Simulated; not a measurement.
# TaMnB4: a trial structure relaxed, part 2 of 3

The task: take a trial cell of TaMnB4 to zero force and stress.

DFT PBE, scalar-relativistic, plane waves, PAW.

## 3. A loose first relaxation

File input.yaml:

```yaml
crystal:
  lattice:
    - [0.0, 3.04139122, 3.04139122]
    - [3.04139122, 0.0, 3.04139122]
    - [3.04139122, 3.04139122, 0.0]
  atoms:
    - { symbol: Ta, position: [0.0, 0.0, 0.0] }
    - { symbol: Mn, position: [0.75, 0.75, 0.75], spin: 4.0 }
    - { symbol: B, position: [0.87448913, 0.37517029, 0.37517029] }
    - { symbol: B, position: [0.37517029, 0.37517029, 0.87448913] }
    - { symbol: B, position: [0.37517029, 0.37517029, 0.37517029] }
    - { symbol: B, position: [0.37517029, 0.87448913, 0.37517029] }
basis:
  ecutwfc: 420
kpoints:
  mp_grid: { grid: [6, 6, 6] }
hamiltonian:
  xc: pbe
scf:
  occupations: { method: gaussian, width: 0.1 }
  lower_state_search: "off"
output:
  forces: true
  stress: true
  eigenvalues: true
  populations: true
magnetization:
  spin_polarized: true
relax:
  adjacent_minimum: "off"
  f_tol: 0.04
  max_steps: 70
  cell: { stress_tol: 0.4 }
```

The run is started by

```sh
> dft run input.yaml --threads 1 --pin off --max-ram 2560MiB --backend cpu --events-out ev --progress --plain --runs-dir out
```

Log:

```text
Warning: RAYON_NUM_THREADS=1 ignored (pool sized by the plan → 1); use --threads N
Engine: dft, x86_64-unknown-linux-gnu
Pseudopotentials: kind: paw
Pseudopotential: Ta, paw, valence charge 13, recommended cutoff 420 eV (normal), Ta.paw
Pseudopotential: Mn, paw, valence charge 15, recommended cutoff 420 eV (normal), Mn.paw
Pseudopotential: B, paw, valence charge 3, recommended cutoff 420 eV (normal), B.paw
Functional definition: PBE
  parameter kappa = 0.804
  parameter beta = 0.06672455060314922
  exchange = pbe_x(kappa = kappa, mu = beta*pi^2/3)
  correlation = pbe_c(beta = beta)
Crystal: 6 atoms, lattice volume = 56.266 Å³
Basis set: ecut = 420 eV, 1067 PW (Γ), exchange–correlation on 60×60×60 points (8 copies of the dense FFT grid, shifted against one another)
Bands: 28, of which v1, the nominal top of the filled ones, is band 20 counted from 1 (19 counted from 0)
Symmetry: 24 space group operations
Space group: F-43m (ITA 216), of the structure as read, at distance tolerance 3.8e-5 Å
Magnetic group: BNS 216.74 (UNI 1576), of the structure as read, at distance tolerance 3.8e-5 Å
k-points: 16 of 216 (time reversal used)
Non-local potential: Ta, projectors of the file, l = 0: 3, l = 1: 2, l = 2: 2, l = 3: 1
Non-local potential: Mn, projectors of the file, l = 0: 3, l = 1: 2, l = 2: 3, l = 3: 1
Non-local potential: B, projectors of the file, l = 0: 2, l = 1: 2, l = 2: 1
PAW form: soft (Blöchl's): semilocal exchange-correlation on the pseudo side does not see the compensation charge
PAW one-centre angular grid: Ta, 590 points (default); XC on 64 Gauss nodes
PAW one-centre angular grid: Mn, 590 points (default); XC on 64 Gauss nodes
PAW one-centre angular grid: B, 110 points (default); XC on 64 Gauss nodes
Initial density: superposition of atomic densities (chi_scale 0.1, normalization cell)
Starting moments: Σ|m| = 4 μB on 1 of 6 sites
Initial wavefunctions: pseudopotential atomic-orbital guess
Functional: x = pbe(κ = 0.804, μ = 0.2195149727645171), c = pbe(β = 0.06672455060314922)
SCF iter   1: F=—  HF=-14452.468341 eV  |F-HF|=—  |Δ(HF+E_count)|=         —  Δρ=4.89e-2 (↑2.84e-2 ↓4.89e-2)  dr2=1.53e0  dr2_m=5.59e-1  M=3.188 μB ∫|m|=3.307 μB  β_m=0.30  ethr=3.10e-3  ⟨swp⟩=5.2  Hψ=3416  notcnv=0
preconditioner: auto → Kerker (q_TF=auto, 2.577 Å⁻¹)  [metal: Δε(μ)=0.031 eV  Ē_g=8.120 eV  σ=0.100 eV  W_gap=0.17  n_scr=14 (ndim 8)  ℏωp=24.3 eV  f_vac=0.000  D(μ)=2.94/eV (n_scr^D=26)]
spin=Collinear: Kerker preconditioning applied to the charge; magnetization (m = ρ↑ − ρ↓) channel mixes plain (no charge-response kernel on spin).
SCF iter   2: F=—  HF=-14452.304339 eV  |F-HF|=—  |Δ(HF+E_count)|=   1.64e-1  Δρ=4.20e-2 (↑4.20e-2 ↓3.18e-2)  dr2=3.91e-1  dr2_m=6.28e-1  M=3.161 μB ∫|m|=3.304 μB  β_m=0.30  ethr=3.10e-3  ⟨swp⟩=2.0  Hψ=1332  notcnv=0  defer=59
SCF iter   3: F=—  HF=-14452.340634 eV  |F-HF|=—  |Δ(HF+E_count)|=   3.63e-2  Δρ=3.46e-2 (↑2.80e-2 ↓3.46e-2)  dr2=1.78e-1  dr2_m=4.66e-1  M=2.993 μB ∫|m|=3.168 μB  β_m=0.30  ethr=9.77e-4  ⟨swp⟩=2.1  Hψ=1078  notcnv=0  defer=63
Mixer restart at iter 3: flushing history
spin-set hold released at iteration 3 (the charge has settled, or the pull on large starting moments outlasts its swing): the magnetisation degrees of freedom join the quasi-Newton model from the next iteration; the mixer history was flushed
SCF iter   4: F=—  HF=-14452.394142 eV  |F-HF|=—  |Δ(HF+E_count)|=   5.35e-2  Δρ=2.75e-2 (↑2.75e-2 ↓2.57e-2)  dr2=6.12e-2  dr2_m=3.44e-1  M=2.911 μB ∫|m|=3.084 μB  β_m=0.64  ethr=4.44e-4  ⟨swp⟩=2.0  Hψ=1116  notcnv=0  defer=63
SCF iter   5: F=—  HF=-14452.661274 eV  |F-HF|=—  |Δ(HF+E_count)|=   2.67e-1  Δρ=3.62e-2 (↑1.73e-2 ↓3.62e-2)  dr2=1.71e0  dr2_m=5.22e-2  M=2.604 μB ∫|m|=2.774 μB  β_m=0.24  ethr=1.53e-4  ⟨swp⟩=2.7  Hψ=1874  notcnv=0  defer=60  recentre
SCF iter   6: F=—  HF=-14452.494288 eV  |F-HF|=—  |Δ(HF+E_count)|=   1.67e-1  Δρ=1.65e-2 (↑1.65e-2 ↓1.23e-2)  dr2=1.82e-2  dr2_m=1.03e-1  M=2.748 μB ∫|m|=2.892 μB  β_m=0.47  ethr=1.53e-4  ⟨swp⟩=2.2  Hψ=1885  notcnv=0  defer=60
SCF iter   7: F=—  HF=-14452.541353 eV  |F-HF|=—  |Δ(HF+E_count)|=   4.71e-2  Δρ=6.02e-3 (↑6.02e-3 ↓4.58e-3)  dr2=1.46e-3  dr2_m=1.41e-2  M=2.416 μB ∫|m|=2.552 μB  β_m=0.74  ethr=4.54e-5  ⟨swp⟩=2.0  Hψ=1612  notcnv=0  defer=60
SCF iter   8: F=—  HF=-14452.549424 eV  |F-HF|=—  |Δ(HF+E_count)|=   8.07e-3  Δρ=1.89e-3 (↑1.13e-3 ↓1.89e-3)  dr2=3.47e-3  dr2_m=3.00e-4  M=2.221 μB ∫|m|=2.329 μB  β_m=0.87  ethr=3.64e-6  ⟨swp⟩=2.3  Hψ=1608  notcnv=0  defer=60
SCF iter   9: F=—  HF=-14452.549782 eV  |F-HF|=—  |Δ(HF+E_count)|=   3.58e-4  Δρ=6.11e-4 (↑2.90e-4 ↓6.11e-4)  dr2=2.17e-4  dr2_m=8.25e-5  M=2.248 μB ∫|m|=2.353 μB  β_m=0.90  ethr=3.64e-6  ⟨swp⟩=2.2  Hψ=1364  notcnv=0  defer=60
SCF iter  10: F=—  HF=-14452.549830 eV  |F-HF|=—  |Δ(HF+E_count)|=   4.80e-5  Δρ=2.72e-4 (↑2.72e-4 ↓1.90e-4)  dr2=1.34e-4  dr2_m=1.14e-6  M=2.233 μB ∫|m|=2.335 μB  β_m=0.91  ethr=5.44e-7  ⟨swp⟩=2.1  Hψ=1098  notcnv=0  defer=60
SCF iter  11: F=—  HF=-14452.549818 eV  |F-HF|=—  |Δ(HF+E_count)|=   1.14e-5  Δρ=4.99e-5 (↑4.99e-5 ↓1.74e-5)  dr2=2.23e-6  dr2_m=2.21e-7  M=2.233 μB ∫|m|=2.335 μB  β_m=0.95  ethr=3.36e-7  ⟨swp⟩=1.4  Hψ=856  notcnv=0  defer=60
SCF iter  12: F=—  HF=-14452.549820 eV  |F-HF|=—  |Δ(HF+E_count)|=   2.18e-6  Δρ=1.58e-5 (↑1.58e-5 ↓9.81e-6)  dr2=3.36e-7  dr2_m=6.79e-9  M=2.232 μB ∫|m|=2.335 μB  β_m=0.90  ethr=5.58e-9  ⟨swp⟩=1.3  Hψ=889  notcnv=0  defer=60
iter 13 did not close the SCF: its close was put off until two iterations running show no level that it waits for move by more than its bar (scf_convergence_deferred on its scf_iter line)
SCF iter  13: F=-14452.549820 eV  HF=-14452.549820 eV  |F-HF|=6.50e-9  |Δ(HF+E_count)|=   2.90e-8  Δρ=2.53e-6 (↑2.53e-6 ↓9.36e-7)  dr2=7.21e-9  dr2_m=5.99e-10  M=2.232 μB ∫|m|=2.335 μB  β_m=0.93  ethr=2.50e-10  ⟨swp⟩=8.9  Hψ=3505  notcnv=0
iter 14 did not close the SCF: its close was put off until two iterations running show no level that it waits for move by more than its bar (scf_convergence_deferred on its scf_iter line)
SCF iter  14: F=-14452.549820 eV  HF=-14452.549820 eV  |F-HF|=4.29e-10  |Δ(HF+E_count)|=  1.56e-10  Δρ=7.27e-7 (↑7.27e-7 ↓2.14e-7)  dr2=4.67e-10  dr2_m=4.65e-11  M=2.232 μB ∫|m|=2.335 μB  β_m=0.93  ethr=1.80e-11  ⟨swp⟩=1.7  Hψ=1963  notcnv=0
SCF iter  15: F=-14452.549820 eV  HF=-14452.549820 eV  |F-HF|=1.82e-11  |Δ(HF+E_count)|=  1.46e-11  Δρ=7.70e-8 (↑7.70e-8 ↓6.54e-8)  dr2=1.31e-11  dr2_m=2.56e-13  M=2.232 μB ∫|m|=2.335 μB  ethr=1.17e-12  ⟨swp⟩=1.0  Hψ=1916  notcnv=0
SCF 1 converged in 15 iterations: F = -14452.549820 eV  dr2 = 1.31e-11
relax step   1: F+E_penalty+E_count = -14452.54982028 eV  Δ(F+E_penalty+E_count) = +0.000e0 eV  max|allowed force component| = 1.478e-2 eV/Å  Δτ_max = 0.0000 Å  P = -23.335 GPa  Ω = 56.266 Å³  (15 SCF iters, dr2 threshold 1.00e-7 eV, accepted)
Crystal: 6 atoms, lattice volume = 50.218 Å³
Basis set: ecut = 420 eV, 941 PW (Γ), exchange–correlation on 60×60×60 points (8 copies of the dense FFT grid, shifted against one another)
Initial density: handed on by an earlier stage of this run
Starting moments: Σ|m| = 4 μB on 1 of 6 sites; this step starts from the density that it was given
Initial wavefunctions: those handed on with the density
iter 1 solved again at ethr=4.80e-4 eV; its pass at ethr=3.10e-3 eV (dr2=1.92e-1 eV) is discarded
SCF iter   1: F=—  HF=-14453.004302 eV  |F-HF|=—  |Δ(HF+E_count)|=         —  Δρ=2.53e-2 (↑2.53e-2 ↓9.55e-3)  dr2=1.92e-1  dr2_m=1.30e-1  M=1.981 μB ∫|m|=2.090 μB  β_m=0.30  ethr=4.80e-4  ⟨swp⟩=1.0  Hψ=4912  notcnv=0
preconditioner: auto → Kerker (q_TF=auto, 2.627 Å⁻¹)  [metal: Δε(μ)=0.065 eV  Ē_g=8.684 eV  σ=0.100 eV  W_gap=0.32  n_scr=14 (ndim 8)  ℏωp=25.7 eV  f_vac=0.000  D(μ)=3.17/eV (n_scr^D=26)]
spin=Collinear: Kerker preconditioning applied to the charge; magnetization (m = ρ↑ − ρ↓) channel mixes plain (no charge-response kernel on spin).
SCF iter   2: F=—  HF=-14453.007913 eV  |F-HF|=—  |Δ(HF+E_count)|=   3.61e-3  Δρ=1.76e-2 (↑8.13e-3 ↓1.76e-2)  dr2=5.64e-2  dr2_m=7.16e-2  M=1.964 μB ∫|m|=2.071 μB  β_m=0.35  ethr=4.80e-4  ⟨swp⟩=2.0  Hψ=1234  notcnv=0
SCF iter   3: F=—  HF=-14453.014566 eV  |F-HF|=—  |Δ(HF+E_count)|=   6.65e-3  Δρ=1.52e-2 (↑1.52e-2 ↓8.28e-3)  dr2=3.20e-2  dr2_m=6.17e-2  M=1.901 μB ∫|m|=2.010 μB  β_m=0.14  ethr=1.41e-4  ⟨swp⟩=2.0  Hψ=1322  notcnv=0  defer=4
SCF iter   4: F=—  HF=-14453.021588 eV  |F-HF|=—  |Δ(HF+E_count)|=   7.02e-3  Δρ=1.01e-2 (↑8.22e-3 ↓1.01e-2)  dr2=2.74e-3  dr2_m=3.83e-2  M=1.840 μB ∫|m|=1.952 μB  β_m=0.13  ethr=8.00e-5  ⟨swp⟩=2.0  Hψ=1164  notcnv=0  defer=4
SCF iter   5: F=—  HF=-14453.036009 eV  |F-HF|=—  |Δ(HF+E_count)|=   1.44e-2  Δρ=6.03e-3 (↑6.03e-3 ↓4.34e-3)  dr2=2.06e-3  dr2_m=1.21e-2  M=1.677 μB ∫|m|=1.797 μB  β_m=0.29  ethr=6.84e-6  ⟨swp⟩=2.0  Hψ=1751  notcnv=0  defer=12
SCF iter   6: F=—  HF=-14453.041338 eV  |F-HF|=—  |Δ(HF+E_count)|=   5.33e-3  Δρ=4.25e-3 (↑1.87e-3 ↓4.25e-3)  dr2=4.96e-3  dr2_m=3.58e-3  M=1.284 μB ∫|m|=1.405 μB  β_m=0.39  ethr=5.16e-6  ⟨swp⟩=2.4  Hψ=1680  notcnv=0  defer=16
SCF iter   7: F=—  HF=-14453.042883 eV  |F-HF|=—  |Δ(HF+E_count)|=   1.54e-3  Δρ=1.23e-3 (↑1.23e-3 ↓8.30e-4)  dr2=4.33e-4  dr2_m=4.22e-4  M=1.386 μB ∫|m|=1.500 μB  β_m=0.61  ethr=5.16e-6  ⟨swp⟩=2.5  Hψ=1567  notcnv=0  defer=15
SCF iter   8: F=—  HF=-14453.043128 eV  |F-HF|=—  |Δ(HF+E_count)|=   2.45e-4  Δρ=3.75e-4 (↑3.75e-4 ↓2.86e-4)  dr2=1.28e-4  dr2_m=2.43e-5  M=1.427 μB ∫|m|=1.536 μB  β_m=0.79  ethr=1.08e-6  ⟨swp⟩=2.0  Hψ=1020  notcnv=0  defer=15
SCF iter   9: F=—  HF=-14453.043152 eV  |F-HF|=—  |Δ(HF+E_count)|=   2.33e-5  Δρ=5.08e-5 (↑5.08e-5 ↓4.01e-5)  dr2=5.76e-7  dr2_m=8.42e-7  M=1.438 μB ∫|m|=1.543 μB  β_m=0.89  ethr=3.21e-7  ⟨swp⟩=1.3  Hψ=886  notcnv=0  defer=15
SCF iter  10: F=—  HF=-14453.043153 eV  |F-HF|=—  |Δ(HF+E_count)|=   1.56e-6  Δρ=6.28e-5 (↑6.28e-5 ↓3.12e-5)  dr2=4.80e-6  dr2_m=1.38e-7  M=1.438 μB ∫|m|=1.543 μB  β_m=0.89  ethr=1.44e-9  ⟨swp⟩=7.6  Hψ=3900  notcnv=0
iter 11 did not close the SCF: its close was put off until two iterations running show no level that it waits for move by more than its bar (scf_convergence_deferred on its scf_iter line)
SCF iter  11: F=-14453.043153 eV  HF=-14453.043153 eV  |F-HF|=2.47e-8  |Δ(HF+E_count)|=   2.91e-7  Δρ=1.12e-5 (↑1.12e-5 ↓5.45e-6)  dr2=3.40e-8  dr2_m=3.00e-8  M=1.438 μB ∫|m|=1.543 μB  β_m=0.78  ethr=1.44e-9  ⟨swp⟩=2.7  Hψ=3019  notcnv=0
SCF iter  12: F=-14453.043153 eV  HF=-14453.043153 eV  |F-HF|=1.44e-8  |Δ(HF+E_count)|=   1.68e-8  Δρ=6.44e-6 (↑6.44e-6 ↓2.53e-6)  dr2=1.92e-8  dr2_m=7.90e-9  M=1.438 μB ∫|m|=1.543 μB  ethr=8.50e-11  ⟨swp⟩=1.6  Hψ=2035  notcnv=0
SCF 2 converged in 12 iterations: F = -14453.043153 eV  dr2 = 1.92e-8
relax step   2: F+E_penalty+E_count = -14453.04315282 eV  Δ(F+E_penalty+E_count) = -4.933e-1 eV  max|allowed force component| = 5.581e-3 eV/Å  Δτ_max = 0.0002 Å  P = +0.340 GPa  Ω = 50.218 Å³  energy of the carried Pulay correction = +8.033e-3 eV  (12 SCF iters, dr2 threshold 6.00e-7 eV, accepted)
Initial wavefunctions: pseudopotential atomic-orbital guess (no wavefunctions were taken with the density)
iter 1 solved again at ethr=1.87e-7 eV; its pass at ethr=3.10e-3 eV (dr2=7.49e-5 eV) is discarded
SCF iter   1: F=—  HF=-14453.038345 eV  |F-HF|=—  |Δ(HF+E_count)|=         —  Δρ=1.25e-4 (↑1.14e-4 ↓1.25e-4)  dr2=2.85e-6  dr2_m=3.90e-7  M=1.438 μB ∫|m|=1.542 μB  β_m=0.30  ethr=1.87e-7  ⟨swp⟩=3.0  Hψ=5875  notcnv=0
preconditioner: auto → Kerker (q_TF=auto, 2.627 Å⁻¹)  [metal: Δε(μ)=0.014 eV  Ē_g=8.605 eV  σ=0.100 eV  W_gap=0.08  n_scr=14 (ndim 8)  ℏωp=25.7 eV  f_vac=0.000  D(μ)=3.51/eV (n_scr^D=26)]
spin=Collinear: Kerker preconditioning applied to the charge; magnetization (m = ρ↑ − ρ↓) channel mixes plain (no charge-response kernel on spin).
SCF iter   2: F=—  HF=-14453.038346 eV  |F-HF|=—  |Δ(HF+E_count)|=   1.73e-7  Δρ=1.05e-4 (↑1.05e-4 ↓9.47e-5)  dr2=6.44e-6  dr2_m=3.27e-7  M=1.438 μB ∫|m|=1.542 μB  β_m=0.30  ethr=7.12e-9  ⟨swp⟩=2.6  Hψ=1347  notcnv=0
SCF iter   3: F=—  HF=-14453.038348 eV  |F-HF|=—  |Δ(HF+E_count)|=   2.79e-6  Δρ=6.75e-5 (↑6.14e-5 ↓6.75e-5)  dr2=7.98e-7  dr2_m=1.75e-7  M=1.438 μB ∫|m|=1.542 μB  β_m=0.40  ethr=7.12e-9  ⟨swp⟩=1.1  Hψ=901  notcnv=0
SCF iter   4: F=—  HF=-14453.038352 eV  |F-HF|=—  |Δ(HF+E_count)|=   3.12e-6  Δρ=2.07e-5 (↑8.05e-6 ↓2.07e-5)  dr2=1.88e-7  dr2_m=6.57e-8  M=1.437 μB ∫|m|=1.542 μB  β_m=0.70  ethr=1.99e-9  ⟨swp⟩=2.1  Hψ=1515  notcnv=0
SCF iter   5: F=—  HF=-14453.038352 eV  |F-HF|=—  |Δ(HF+E_count)|=   7.98e-8  Δρ=8.75e-6 (↑6.97e-6 ↓8.75e-6)  dr2=3.85e-9  dr2_m=2.82e-8  M=1.437 μB ∫|m|=1.542 μB  β_m=0.85  ethr=4.69e-10  ⟨swp⟩=2.0  Hψ=1385  notcnv=0
SCF iter   6: F=—  HF=-14453.038352 eV  |F-HF|=—  |Δ(HF+E_count)|=   3.06e-8  Δρ=1.41e-5 (↑1.41e-5 ↓6.47e-6)  dr2=2.18e-7  dr2_m=7.25e-9  M=1.437 μB ∫|m|=1.542 μB  β_m=0.85  ethr=9.60e-12  ⟨swp⟩=4.5  Hψ=2804  notcnv=0
SCF iter   7: F=-14453.038352 eV  HF=-14453.038352 eV  |F-HF|=5.09e-10  |Δ(HF+E_count)|=   9.34e-9  Δρ=1.47e-6 (↑1.47e-6 ↓7.36e-7)  dr2=1.00e-9  dr2_m=2.58e-10  M=1.437 μB ∫|m|=1.541 μB  ethr=9.60e-12  ⟨swp⟩=2.7  Hψ=3180  notcnv=0
SCF 3 converged in 7 iterations: F = -14453.038352 eV  dr2 = 1.00e-9
relax step   3: F+E_penalty+E_count = -14453.03835163 eV  Δ(F+E_penalty+E_count) = +4.801e-3 eV  max|allowed force component| = 5.594e-3 eV/Å  Δτ_max = 0.0000 Å  P = +0.183 GPa  Ω = 50.218 Å³  stress off target by 1.83e-1 GPa  SCF on the basis re-selected at this cell (its energy is not comparable with the rows above)  (7 SCF iters)
basis re-selected at this cell: Δ(F+E_penalty+E_count) = +4.801e-3 eV, ΔP = -0.157 GPa vs the last step (what re-selecting the basis moved, of the pressure what is left beyond the Pulay correction that the steps carried, after the strain that the cell walked since its last selection, with what the two solves' SCF thresholds leave and, on support functions, any second-order correction that the steps lacked; it is no measure of the basis error at this ecutwfc). This SCF's stress stands 1.83e-1 GPa from its target on what of the cell is left free (relax.cell.stress_tol is 4.00e-1 GPa) and its largest allowed force component is 5.59e-3 eV/Å (relax.f_tol is 4.00e-2 eV/Å): within both
SCF converged after 7 iterations
Magnetization: 1.4366 μB (20.7183 up, 19.2817 down)
Absolute magnetization: 1.5443 μB (∫|ρ↑−ρ↓|, with the PAW one-centre terms)
Spin contamination: 0.0876 ħ² per cell (⟨S²⟩ above its minimum at these occupations)
Per-site moments (μB) at R_I (Å): [(0.02004498425016765, 1.001682315372714), (1.3214790993478507, 1.001406932467611), (0.005635961553460017, 0.8528282061258706), (0.005635961553460063, 0.8528282061258706), (0.005635961553460059, 0.8528282061258706), (0.0056359615534600175, 0.8528282061258706)]
Free energy (F): -14453.038352 eV
Harris-Foulkes:  -14453.038352 eV  (|F-HF|=5.09e-10)
Internal energy: -14453.020799 eV  (E = F + TS)
E sigma→0 (E₀):  -14453.029575 eV
Entropy (-TS):   -0.017553 eV (-2.926 meV/atom)
Fermi energy:    18.476729 eV
--- Per-component energies (eV) ---
  E_band       = -187.459504
  E_kinetic    = 875.414237
  E_local      = -2725.281108  (includes V_loc(G=0)·N_el)
  E_nonlocal   = 301.522088
  E_hartree    = 1147.694527
  E_xc         = -464.544670
  E_vxc        = -507.643409  (∫ρ·V_xc dr)
  E_paw        = -10013.438801  (= ΣΔE_a)
  E_vpaw       = -426.861980  (= ΣTr[D̂ρ^β])
  E_aug_tail   = 0.000168  (compensation charges beyond the density's cutoff)
  E_ewald      = -3574.387240
  E_smearing   = -0.017553  (= −TS)
  E_closure    = 0.000000  (closes the sum)
  Σ components = -14453.038352   (vs F -14453.038352, Δ=0.00e0)
--- Forces (eV/Å), atoms counted from 1 ---
  atom   1  Ta     0.00000000    -0.00000000    -0.00000000
  atom   2  Mn     0.00000000    -0.00000000    -0.00000000
  atom   3  B     -0.00559427     0.00559427     0.00559427
  atom   4  B      0.00559427     0.00559427    -0.00559427
  atom   5  B     -0.00559427    -0.00559427    -0.00559427
  atom   6  B      0.00559427    -0.00559427     0.00559427
  max |Σ_I F_I| component: 7.55e-17 eV/Å
--- Stress (GPa, compression-positive) ---
        0.182752       0.000000       0.000000
        0.000000       0.182752      -0.000000
        0.000000       0.000000       0.182752
  P = ⅓ Tr σ = 0.1828 GPa (1.828 kbar)
--- Band table (eV; the first three rows and the last of 32) ---
  k-point 0 ↑: bands = ["-61.7098", "-49.1702", "-30.5276", "-30.5276", "-30.5276", "-15.9397", "-15.9397", "-15.9397", "3.0050", "10.1852", "11.8538", "11.8538", "11.8538", "12.0666", "12.0666", "13.4697", "13.4697", "13.4697", "18.6702", "18.6702", "18.9255", "18.9255", "18.9255", "20.4911", "23.7263", "23.7263", "23.7263", "26.1326"]
  k-point 1 ↑: bands = ["-61.7097", "-49.1703", "-30.5279", "-30.5279", "-30.5276", "-15.9529", "-15.9409", "-15.9409", "3.3555", "9.3388", "11.3243", "11.5235", "11.5235", "12.1856", "12.1856", "14.0984", "14.0984", "14.5974", "18.3858", "18.3858", "18.9101", "19.2412", "19.2412", "21.5522", "22.1448", "22.6963", "22.6963", "25.2549"]
  k-point 2 ↑: bands = ["-61.7096", "-49.1705", "-30.5286", "-30.5286", "-30.5275", "-15.9789", "-15.9432", "-15.9432", "4.3083", "7.7015", "10.9600", "11.0008", "11.0008", "12.7884", "12.7884", "14.9206", "14.9206", "15.8021", "18.0597", "18.0597", "18.7412", "19.5455", "19.5455", "20.8541", "21.3304", "21.3304", "24.3371", "24.6585"]
  k-point 15 ↓: bands = ["-60.2086", "-49.1582", "-29.0697", "-29.0689", "-29.0618", "-15.9684", "-15.9448", "-15.9340", "6.0398", "6.3828", "9.6823", "10.1965", "12.8105", "13.1640", "14.8302", "15.0655", "16.3323", "16.3833", "17.3591", "17.3921", "18.9238", "18.9597", "20.1340", "21.7854", "22.4064", "22.8141", "22.8271", "23.6216"]
--- Relaxed structure (2 steps of the walk, 2 accepted, 1 SCFs on fresh bases) ---
  F+E_penalty+E_count = -14453.03835163 eV   max|allowed force component| = 5.594e-3 eV/Å   (the final SCF, on the basis selected at the relaxed cell)
  cell:  # Å, volume = 50.2180 Å³
    - [1.1209818472370297e-33, 2.928261574714516, 2.928261574714516]
    - [2.928261574714516, -2.547686016447795e-34, 2.928261574714516]
    - [2.928261574714516, 2.928261574714516, 4.585834829606031e-34]
  atoms:
    - { symbol: Ta, position: [3.7133574121620107e-22, 1.1140072236466616e-21, -3.7133574121586337e-22] }
    - { symbol: Mn, position: [0.7500000000000001, 0.7500000000000001, 0.7500000000000001] }
    - { symbol: B, position: [0.8744328983734404, 0.3751890338755199, 0.37518903387551983] }
    - { symbol: B, position: [0.3751890338755199, 0.3751890338755199, 0.8744328983734404] }
    - { symbol: B, position: [0.3751890338755199, 0.3751890338755199, 0.3751890338755199] }
    - { symbol: B, position: [0.3751890338755199, 0.8744328983734404, 0.37518903387551983] }
--- Löwdin populations: 6 sites ---
  site symbol       q [e]    m [muB]
     0     Ta     12.4791     0.0365
     1     Mn     14.3521     1.3734
     2      B      3.2538     0.0059
     3      B      3.2538     0.0059
     4      B      3.2538     0.0059
     5      B      3.2538     0.0059
  spilling = 0.003842 (of n_electrons = 40.000000)
```

It took 12 s on 1 thread of Intel Xeon 6975P-C (Granite Rapids), shared host; peak memory 0.44 GiB.

Relaxation path:

| step | energy from step 1 (eV/cell) | largest force component (eV/Å) | pressure (GPa) | volume (Å³) |
| --- | --- | --- | --- | --- |
| 1 | 0.0000 | 0.0148 | -23.33 | 56.27 |
| 2 | -0.4933 | 0.0056 | 0.34 | 50.22 |
| 3 | -0.4885 | 0.0056 | 0.18 | 50.22 |

Step 1 is the start. Step 3 repeats the geometry before it on a plane-wave basis chosen anew for that cell, so its energy need not be comparable with the rows above.

Lengths and angles in the start's conventional setting:

|  | before | after | change |
| --- | --- | --- | --- |
| a (Å) | 6.083 | 5.857 | -3.7 % |
| b (Å) | 6.083 | 5.857 | -3.7 % |
| c (Å) | 6.083 | 5.857 | -3.7 % |
| volume (Å³/atom) | 9.38 | 8.37 | -10.7 % |
| shortest distance (Å) | 2.148 | 2.067 | -3.7 % |
| space group (0.01 Å) | F-43m | F-43m | same |

The run keeps the 24 symmetry operations of the start, so it could not have lowered the symmetry.

Per atom:

| atom | moment in the atom's sphere (μB) | Löwdin electrons |
| --- | --- | --- |
| Ta1 | 0.02 | 12.48 |
| Mn2 | 1.32 | 14.35 |
| B3 | 0.01 | 3.25 |
| B4 | 0.01 | 3.25 |
| B5 | 0.01 | 3.25 |
| B6 | 0.01 | 3.25 |

The Löwdin counts miss 0.15 of the 40 electrons, which the atomic orbitals do not span, so they are no charges.

(Continued in part 3 of 3.)
